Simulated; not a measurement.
# NbCd3: stress in a strained cell

NbCd3 is deformed so: equal xx and yy strain of -1 %. What stress and forces result, by LAPW, PAW and all-electron datasets made for the crystal?

Program: an electronic-structure code. Level of theory: DFT LDA, scalar-relativistic. These are calculated values, not measurements.

**1. The system as given**

It takes space group Pm-3m (No. 221, cubic). The conventional cell has a = 4.215 Å, b = 4.215 Å, c = 4.215 Å, α = 90.00°, β = 90.00°, γ = 90.00°. Nb (site symmetry m-3m) has 12 Cd at 2.98 Å as nearest neighbours. Cd (site symmetry 4/mmm) is surrounded by 4 Nb at 2.98 Å and 8 Cd at 2.98 Å.

Structure file:

```
Nb Cd
1.0
     4.21500    0.00000    0.00000
     0.00000    4.21500    0.00000
     0.00000    0.00000    4.21500
Nb Cd
1 3
Cartesian
  0.0000 0.0000 0.0000
  0.0000 2.1075 2.1075
  2.1075 0.0000 2.1075
  2.1075 2.1075 0.0000
```

Atoms are numbered in the order of the input: Nb1, Cd2, Cd3, Cd4.

**2. After the deformation**

Space group Pm-3m before, P4/mmm after.

**3. All-electron LAPW**

File input.yaml:

```yaml
crystal:
  lattice:
    - [4.17285, 0.0, 0.0]
    - [0.0, 4.17285, 0.0]
    - [0.0, 0.0, 4.215]
  atoms:
    - { symbol: Nb, position: [0.0, 0.0, 0.0] }
    - { symbol: Cd, position: [0.0, 0.5, 0.5] }
    - { symbol: Cd, position: [0.5, 0.0, 0.5] }
    - { symbol: Cd, position: [0.5, 0.5, 0.0] }
kpoints:
  mp_grid: { grid: [9, 9, 9] }
  band_path:
    path:
      - [0.0, 0.0, 0.0]
      - [0.0, 0.5, 0.0]
      - [0.5, 0.5, 0.0]
      - [0.0, 0.0, 0.0]
      - [0.0, 0.0, 0.5]
      - [0.0, 0.5, 0.5]
      - [0.5, 0.5, 0.5]
      - [0.0, 0.0, 0.5]
      - [0.0, 0.5, 0.0]
    npoints: 5
scf:
  occupations: { method: fermi_dirac, width: 0.08 }
hamiltonian:
  xc: lda
  pseudopotentials: { kind: all_electron, lapw: { basis_error: 0.0005 } }
output:
  forces: true
  stress: true
  eigenvalues: true
```

Command:

```bash
$ dft run input.yaml --threads 1 --pin off --max-ram 4096MiB --backend cpu --events-out ev --progress --plain --runs-dir out
```

The program printed (excerpt; [...] marks lines left out):

```text
LAPW: plane waves up to 8.040 Å⁻¹, error target 5.0e-4 eV per atom; small_component_spin mean_spin; Nb in spheres of 1.475 Å, 29 of its electrons in bands, Dirac shells []; Cd in spheres of 1.475 Å, 20 of its electrons in bands, Dirac shells []
[...]
Pseudopotentials: kind: all_electron
Pseudopotential: Nb, LAPW, valence charge 29, Koelling and Harmon's equation, gaussian nucleus
Pseudopotential: Cd, LAPW, valence charge 20, Koelling and Harmon's equation, gaussian nucleus
Functional definition: SPW92
[...]
Crystal: 4 atoms, lattice volume = 73.394 Å³
Basis set: ecut = 246.27472557307286 eV, 627 PW (Γ), exchange–correlation at level 2
Bands: 54, of which v1, the nominal top of the filled ones, is band 45 counted from 1 (44 counted from 0)
Symmetry: 16 space group operations
Space group: P4/mmm (ITA 123), of the structure as read, at distance tolerance 4.2e-5 Å
k-points: 75 of 729
[...]
SCF iter   1: F=—  HF=-560133.843738 eV  |F-HF|=—  |Δ(HF+E_count)|=         —  Δρ=2.41e-2  dr2=4.29e-1  ethr=4.81e-4  ⟨swp⟩=2.8  Hψ=25133  notcnv=0
[...]
the basis was enlarged: its passes take 354.6 KiB over the memory plan, 1 of 1 planned eigensolver slots
[...]
SCF iter  12: F=-560132.959464 eV  HF=-560132.959464 eV  |F-HF|=5.94e-9  |Δ(HF+E_count)|=   1.00e-8  Δρ=2.29e-6  dr2=4.77e-9  ethr=1.71e-10  ⟨swp⟩=2.0  Hψ=11766  notcnv=0
[...]
NSCF: frozen V_eff on 41 k-points
SCF converged after 12 iterations
Free energy (F): -560132.959464 eV
[...]
E sigma→0 (E₀):  -560132.943628 eV
Entropy (-TS):   -0.031672 eV (-7.918 meV/atom)
Fermi energy:    18.558186 eV
[...]
--- Forces (eV/Å), atoms counted from 1 ---
  atom   1  Nb     0.00000000    -0.00000000     0.00000000
  atom   2  Cd     0.00000000     0.00000000     0.00000000
  atom   3  Cd     0.00000000    -0.00000000     0.00000000
  atom   4  Cd    -0.00000000     0.00000000     0.00000000
[...]
--- Stress (GPa, compression-positive) ---
        0.084714       0.000000       0.000000
        0.000000       0.084714       0.000000
        0.000000       0.000000      -0.720427
  P = ⅓ Tr σ = -0.1837 GPa (-1.837 kbar)
--- Band table (eV; the first three rows and the last of 75) ---
[...]
```

Wall time 2.3 min (1 thread of Intel Xeon Platinum 8259CL at 2.50GHz (Skylake/Cascade Lake), shared host); peak memory 0.88 GiB.

Result: pressure -0.18 GPa; no gap.

**4. Frozen-core PAW**

File input.yaml:

```yaml
crystal:
  lattice:
    - [4.17285, 0.0, 0.0]
    - [0.0, 4.17285, 0.0]
    - [0.0, 0.0, 4.215]
  atoms:
    - { symbol: Nb, position: [0.0, 0.0, 0.0] }
    - { symbol: Cd, position: [0.0, 0.5, 0.5] }
    - { symbol: Cd, position: [0.5, 0.0, 0.5] }
    - { symbol: Cd, position: [0.5, 0.5, 0.0] }
kpoints:
  mp_grid: { grid: [9, 9, 9] }
scf:
  occupations: { method: fermi_dirac, width: 0.08 }
hamiltonian:
  xc: lda
  pseudopotentials: { kind: paw }
output:
  forces: true
  stress: true
  eigenvalues: true
  efg: { contact_densities: true }
```

Command:

```bash
$ dft run input.yaml --threads 1 --pin off --max-ram 4096MiB --backend cpu --events-out ev --progress --plain --runs-dir out
```

The program printed (excerpt; [...] marks lines left out):

```text
Nb, Cd: output.efg is read without spin–orbit coupling, which moves field gradients at and beside such atoms by some per cent and up to a factor of two; PAW files take it under magnetization.noncollinear and magnetization.spin_orbit
[...]
Pseudopotentials: kind: paw
Pseudopotential: Nb, paw, valence charge 13, recommended cutoff 420 eV (normal)
Pseudopotential: Cd, paw, valence charge 20, recommended cutoff 420 eV (normal)
[... 1 set-up line as earlier in the session ...]
[...]
Crystal: 4 atoms, lattice volume = 73.394 Å³
Basis set: ecut = 420 eV, 1383 PW (Γ)
Bands: 44, of which v1, the nominal top of the filled ones, is band 37 counted from 1 (36 counted from 0)
[... 2 set-up lines as earlier in the session ...]
k-points: 75 of 729
[...]
--- Stress (GPa, compression-positive) ---
        0.072665       0.000000       0.000000
        0.000000       0.072665       0.000000
        0.000000       0.000000      -0.732237
  P = ⅓ Tr σ = -0.1956 GPa (-1.956 kbar)
--- PAW observables at the nuclei: V_zz in 10²¹ V/m², potentials from the cell's mean, atoms counted from 1 ---
  atom   1  Nb V_zz =    +0.443425   η = 0.0000   by run symmetry: allowed
            electrostatic potential = -6143.228842 V   contact ρ = 538554.435307 e/Å³
  atom   2  Cd V_zz =   +11.602940   η = 0.0142   by run symmetry: allowed
            electrostatic potential = -7713.764677 V   contact ρ = 1031768.173603 e/Å³
  atom   3  Cd V_zz =   +11.602940   η = 0.0142   by run symmetry: allowed
            electrostatic potential = -7713.764677 V   contact ρ = 1031768.173603 e/Å³
  atom   4  Cd V_zz =   +11.557627   η = 0.0000   by run symmetry: allowed
            electrostatic potential = -7713.781284 V   contact ρ = 1031768.490764 e/Å³
--- Band table (eV; the first three rows and the last of 75) ---
[...]
```

Run time: 17 s. Hardware: 1 thread of Intel Xeon Platinum 8259CL at 2.50GHz (Skylake/Cascade Lake), shared host; peak memory 0.54 GiB.

This run gives: pressure -0.20 GPa; no gap; Vzz Nb1 0.44 (η = 0.00), Cd2 11.60 (η = 0.01), Cd4 11.56 (η = 0.00) (10²¹ V/m²).

**5. All-electron PAW on datasets made for the crystal**

input.yaml: that of step 4 with these lines changed.

```diff
@@ -16,3 +16,3 @@
   xc: lda
-  pseudopotentials: { kind: paw }
+  pseudopotentials: { kind: all_electron, datasets: crystal }
 output:
```

Command:

```bash
$ dft run input.yaml --threads 1 --pin off --max-ram 4096MiB --backend cpu --events-out ev --progress --plain --runs-dir out
```

The program printed (excerpt; [...] marks lines left out):

```text
[...]
Nb, Cd: output.efg is read without spin–orbit coupling, which moves field gradients at and beside such atoms by some per cent and up to a factor of two; PAW files take it under magnetization.noncollinear and magnetization.spin_orbit
[...]
[... 1 set-up line as earlier in the session ...]
Pseudopotential: Nb, paw, valence charge 13, recommended cutoff 260 eV (normal), Koelling and Harmon's equation, gaussian nucleus
Pseudopotential: Cd, paw, valence charge 20, recommended cutoff 260 eV (normal), Koelling and Harmon's equation, gaussian nucleus
[... 1 set-up line as earlier in the session ...]
[...]
Crystal: 4 atoms, lattice volume = 73.394 Å³
Basis set: ecut = 260 eV, 739 PW (Γ)
Bands: 44, of which v1, the nominal top of the filled ones, is band 37 counted from 1 (36 counted from 0)
[... 2 set-up lines as earlier in the session ...]
[...]
--- Stress (GPa, compression-positive) ---
        0.087932       0.000000       0.000000
        0.000000       0.087932       0.000000
        0.000000       0.000000      -0.717519
  P = ⅓ Tr σ = -0.1806 GPa (-1.806 kbar)
--- PAW observables at the nuclei: V_zz in 10²¹ V/m², potentials from the cell's mean, atoms counted from 1 ---
  atom   1  Nb V_zz =    +0.454624   η = 0.0000   by run symmetry: allowed
            electrostatic potential = -6139.171197 V   contact ρ = 538603.513862 e/Å³
  atom   2  Cd V_zz =   +11.962938   η = 0.0140   by run symmetry: allowed
            electrostatic potential = -7709.682897 V   contact ρ = 1031724.470324 e/Å³
  atom   3  Cd V_zz =   +11.962938   η = 0.0140   by run symmetry: allowed
            electrostatic potential = -7709.682897 V   contact ρ = 1031724.470323 e/Å³
  atom   4  Cd V_zz =   +11.923100   η = 0.0000   by run symmetry: allowed
            electrostatic potential = -7709.699199 V   contact ρ = 1031724.781306 e/Å³
--- Band table (eV; the first three rows and the last of 75) ---
[...]
```

It took 58 s on 1 thread of Intel Xeon Platinum 8259CL at 2.50GHz (Skylake/Cascade Lake), shared host; peak memory 0.97 GiB.

Result: pressure -0.18 GPa; no gap; Vzz Nb1 0.45 (η = 0.00), Cd2 11.96 (η = 0.01), Cd4 11.92 (η = 0.00) (10²¹ V/m²).

**6. Stress and forces compared**

Stress (GPa, compression positive):

| method | xx | yy | zz | yz | xz | xy |
| --- | --- | --- | --- | --- | --- | --- |
| LAPW | 0.08 | 0.08 | -0.72 | 0.00 | 0.00 | 0.00 |
| PAW | 0.07 | 0.07 | -0.73 | 0.00 | 0.00 | 0.00 |
| crystal datasets | 0.09 | 0.09 | -0.72 | 0.00 | 0.00 | 0.00 |

| method | pressure (GPa) | Vzz Nb1 (10²¹ V/m²) | Vzz Cd2 (10²¹ V/m²) | Vzz Cd4 (10²¹ V/m²) | SCF cycles, all passes |
| --- | --- | --- | --- | --- | --- |
| LAPW | -0.18 | – | – | – | 12 |
| PAW | -0.20 | 0.44 | 11.60 | 11.56 | 7 |
| crystal datasets | -0.18 | 0.45 | 11.96 | 11.92 | 12 |

**7. What came out**

```
                                 quantity                                              value
                                 pressure  LAPW -0.18, PAW -0.20, crystal datasets -0.18 GPa
largest shear or deviatoric stress (LAPW)                                           0.54 GPa
```

**Reading.** The largest part of the stress beyond the pressure is 0.54 GPa in size, in the zz component; the atoms are carried along and not relaxed. No run of the undeformed cell stands beside it, so the pressure holds what the given cell had before the change. PAW: stress within 0.01 GPa of LAPW. Crystal datasets: stress within 0.01 GPa of LAPW.
